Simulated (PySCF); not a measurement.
**RbCl (SMILES [Cl][Rb]) at PBE0/def2-TZVPP (core potential)**

Aim: the energy change on altering one bond length of RbCl at PBE0/def2-TZVPP (core potential), from 2 runs. 

The results are computed with PySCF 2.14.0.

7 further runs of the same task are left out: 2 that didn't finish, 5 set aside as unsound or not needed. Runs told in other sessions of the task aren't counted.

**1. The system as given**

RbCl has 2 atoms, charge 0, and is taken as a singlet. As SMILES, `[Cl][Rb]`. Geometry: a GFN2-xTB relaxation, a rough one for these elements and not checked as a minimum.

Bond lengths: Cl1–Rb2 2.715 Å.

**2. A single-point energy at PBE0/def2-TZVPP (core potential)**

Contents of input.py:

```python
from pyscf import gto, dft

molecule = gto.M(
    atom='''
Cl     0.000000     0.000000     0.000000
Rb     0.000000     0.000000     5.130266
''',
    max_memory=1860,
    unit='bohr',
    charge=0,
    basis='def2-tzvpp',
    ecp={'Rb': 'def2-svp'},
    verbose=4,
)

myscf = dft.RKS(molecule)
myscf.xc = 'pbe0'
myscf.conv_tol = 1e-10
myscf.grids.level = 5
myscf.kernel()
if not myscf.converged:
    myscf = myscf.newton().run(myscf.mo_coeff, myscf.mo_occ)

e_final = myscf.e_tot
print('E = %.10f Eh' % e_final)
```

On the command line:

```bash
$ OMP_NUM_THREADS=1 python input.py
```

Log:

```text
PySCF version 2.14.0

[INPUT] num. atoms = 2
[INPUT] num. electrons = 26
[INPUT] charge = 0
[INPUT] spin (= nelec alpha-beta = 2S) = 0
[INPUT] symmetry False subgroup None
[INPUT] Mole.unit = bohr
[INPUT] Symbol           X                Y                Z      unit          X                Y                Z       unit  Magmom
[INPUT]  1 Cl     0.000000000000   0.000000000000   0.000000000000 AA    0.000000000000   0.000000000000   0.000000000000 Bohr   0.0
[INPUT]  2 Rb     0.000000000000   0.000000000000   2.714819853158 AA    0.000000000000   0.000000000000   5.130266000000 Bohr   0.0

nuclear repulsion = 29.8230150249519
number of shells = 28
number of NR pGTOs = 113
number of NR cGTOs = 82
basis = def2-tzvpp
ecp = {'Rb': 'def2-svp'}

******** <class 'pyscf.dft.rks.RKS'> ********
method = RKS
initial guess = minao
damping factor = 0
level_shift factor = 0
DIIS = <class 'pyscf.scf.diis.CDIIS'>
diis_start_cycle = 1
diis_space = 8
diis_damp = 0
SCF conv_tol = 1e-10
SCF conv_tol_grad = None
SCF max_cycles = 50
direct_scf = True
direct_scf_tol = 1e-13
XC library pyscf.dft.libxc version 7.0.0
    S. Lehtola, C. Steigemann, M. J.T. Oliveira, and M. A.L. Marques.,  SoftwareX 7, 1–5 (2018)
XC functionals = pbe0
radial grids:
    Treutler-Ahlrichs [JCP 102, 346 (1995); DOI:10.1063/1.469408] (M4) radial grids

becke partition: Becke, JCP 88, 2547 (1988); DOI:10.1063/1.454033
pruning grids: <function nwchem_prune>
grids dens level: 5
symmetrized grids: False
atomic radii adjust function: <function treutler_atomic_radii_adjust>
small_rho_cutoff = 0
Set gradient conv threshold to 1e-05
Initial guess from minao.
tot grids = 90376
init E= -481.390325388277
  HOMO = -0.477474016425599  LUMO = -0.175375474827547  gap/eV = 8.22052
cycle= 1 E= -484.157319928942  delta_E= -2.77  |g|= 0.464  |ddm|= 2.29
  HOMO = -0.113070921973839  LUMO = -0.0377872827491501  gap/eV = 2.04857
cycle= 2 E= -484.157096443513  delta_E= 0.000223  |g|= 0.52  |ddm|= 1.27
  HOMO = -0.227388332641492  LUMO = -0.0450027217598361  gap/eV = 4.96297
cycle= 3 E= -484.229171552655  delta_E= -0.0721  |g|= 0.0574  |ddm|= 0.639
  HOMO = -0.220132231502554  LUMO = -0.0479305083752664  gap/eV = 4.68585
cycle= 4 E= -484.229880538992  delta_E= -0.000709  |g|= 0.0171  |ddm|= 0.0847
  HOMO = -0.22119054974909  LUMO = -0.0475262346658525  gap/eV = 4.72565
cycle= 5 E= -484.229943049302  delta_E= -6.25e-05  |g|= 0.00379  |ddm|= 0.0147
  HOMO = -0.221011901633367  LUMO = -0.0473943637377729  gap/eV = 4.72437
cycle= 6 E= -484.229946093633  delta_E= -3.04e-06  |g|= 0.000245  |ddm|= 0.00334
  HOMO = -0.221006498490556  LUMO = -0.0473532188737167  gap/eV = 4.72535
cycle= 7 E= -484.229946119428  delta_E= -2.58e-08  |g|= 4.54e-05  |ddm|= 0.000519
  HOMO = -0.221000314843082  LUMO = -0.0473479120896414  gap/eV = 4.72532
cycle= 8 E= -484.229946120626  delta_E= -1.2e-09  |g|= 7.62e-06  |ddm|= 0.000108
  HOMO = -0.220999473450275  LUMO = -0.0473455973395716  gap/eV = 4.72536
cycle= 9 E= -484.229946120672  delta_E= -4.59e-11  |g|= 1.56e-06  |ddm|= 2.9e-05
  HOMO = -0.220998492572859  LUMO = -0.0473455460118188  gap/eV = 4.72534
Extra cycle  E= -484.229946120672  delta_E= 2.27e-13  |g|= 1.6e-06  |ddm|= 3.24e-06
converged SCF energy = -484.229946120672
E = -484.2299461207 Eh
```

Run time: 5.7 s. Hardware: 1 thread of Arm Neoverse V1, shared host; peak memory 0.37 GiB.

**3. The distorted shape, same level**

Contents of run.py:

```python
from pyscf import gto, dft

system = gto.Mole()
system.atom = [
    ('Cl', (0.000000, 0.000000, -3.257780)),
    ('Rb', (0.000000, 0.000000, 2.714820)),
]
system.verbose = 3
system.basis = 'def2-tzvpp'
system.max_memory = 1860
system.ecp = {'Rb': 'def2-svp'}
system.build()

calc0 = dft.RKS(system)
calc0.xc = 'pbe0'
calc0.grids.level = 5
calc0.conv_tol = 1e-10
calc0.kernel()
if not calc0.converged:
    calc0 = calc0.newton().run(calc0.mo_coeff, calc0.mo_occ)

etot = calc0.e_tot
print(f'total energy: {etot:.8f} hartree')
```

On the command line:

```bash
$ OMP_NUM_THREADS=1 python run.py
```

Log:

```text
converged SCF energy = -484.142125109466
total energy: -484.14212511 hartree
```

It took 7.2 s on 1 thread of Arm Neoverse V1, shared host; peak memory 0.37 GiB.

**4. What came out**

Level: PBE0/def2-TZVPP (core potential).

| quantity | value |
| --- | --- |
| first shape: total energy | -484.22995 Eh |
| first shape: dipole moment | 10.16 D |
| first shape: HOMO energy | -6.01 eV |
| first shape: LUMO energy | -1.29 eV |
| first shape: HOMO–LUMO gap | 4.73 eV |
| distorted shape: total energy | -484.14213 Eh |
| distorted shape: dipole moment | 24.15 D |
| distorted shape: HOMO energy | -3.81 eV |
| distorted shape: LUMO energy | -3.00 eV |
| distorted shape: HOMO–LUMO gap | 0.81 eV |
| energy change with the Cl1–Rb2 bond stretched from 2.715 to 5.973 Å | 2.390 eV |

What this shows: With the Cl1–Rb2 bond stretched from 2.715 to 5.973 Å the energy rises by 2.39 eV (55 kcal/mol). The first shape isn't relaxed at this level, so the change isn't measured from a minimum. 
